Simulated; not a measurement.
**Pu⁸²⁺ in [Ne] 3s1 4s1: an all-electron calculation**

One table from this session's results is given with a row withheld; the runs are named, their logs left out.

Program: a radial shooting solver on a logarithmic mesh, Libxc functionals. Level of theory: scalar-relativistic Kohn-Sham, BLYP, spin-polarised, spherical densities, point nucleus; open shells are filled with parallel spins first. These are calculated values, not measurements, unless marked.

## The atom as given

```
element       : plutonium (Z = 94)
charge        : +82
electrons     : 12
configuration : [Ne] 3s1 4s1
```

The outer shells:

Pu⁸²⁺
```
[Ne] core
3s [↑ ]
4s [↑ ]
```

The first run:

The run's settings:

```text
Z 94
configuration [Ne] 3s1 4s1 3p0 3d0 5s0 4f0
relativity scalar-relativistic
functional b88,lyp
spin polarised
nucleus point
c 137.035999084
```

Run with:

```console
> python run_ks.py task.json out
```

All runs below come from this command, one after another.

Among the steps run: Self-consistent calculation.

One of the session's tables, all rows but one given; the rest of the session is left out.

Radial moments (bohr): The rows 1s up and 1s down agree to the last digit and may rest on the same set-up.

| level | <r> | outermost maximum (interpolated) | 90 % within | nodes |
| --- | --- | --- | --- | --- |
| 1s up | 0.01319 | 0.00779 | 0.0245 | 0 |
| 1s down | 0.01319 | 0.00779 | 0.0245 | 0 |
| 2s up | 0.05476 | 0.0464 | 0.0855 | 1 |
| 2s down | 0.05475 | 0.0464 | 0.0854 | 1 |
| 2p up | 0.05115 | 0.0398 | 0.0835 | 0 |
| 2p down | 0.05113 | 0.0398 | 0.0834 | 0 |
| 3s up | 0.1327 | 0.126 | 0.194 | 2 |
| 3s down | 0.1327 | 0.126 | 0.194 | 2 |
| 3p up | 0.1342 | 0.127 | 0.199 | 1 |
| 3p down | ? | ? | ? | ? |
| 3d up | 0.1193 | 0.101 | 0.181 | 0 |
| 3d down | 0.1192 | 0.101 | 0.181 | 0 |
| 4s up | 0.2471 | 0.250 | 0.349 | 3 |
| 4f up | 0.2119 | 0.188 | 0.307 | 0 |
| 5s up | 0.3980 | 0.420 | 0.551 | 4 |

**Question.** Estimate the row for 3p down.

**Answer.** <r>: 0.1341; outermost maximum (interpolated): 0.127; 90 % within: 0.199; nodes: 1. In the column «<r>» it lies between 3s down (0.1327) and 3p up (0.1342).

Limits of these values: This is not the tabulated ground configuration, so its levels and sizes aren't those of the ground state, and no measured value stands beside it.

Run time: the run behind this took 0.18 s on one thread (processor not recorded).
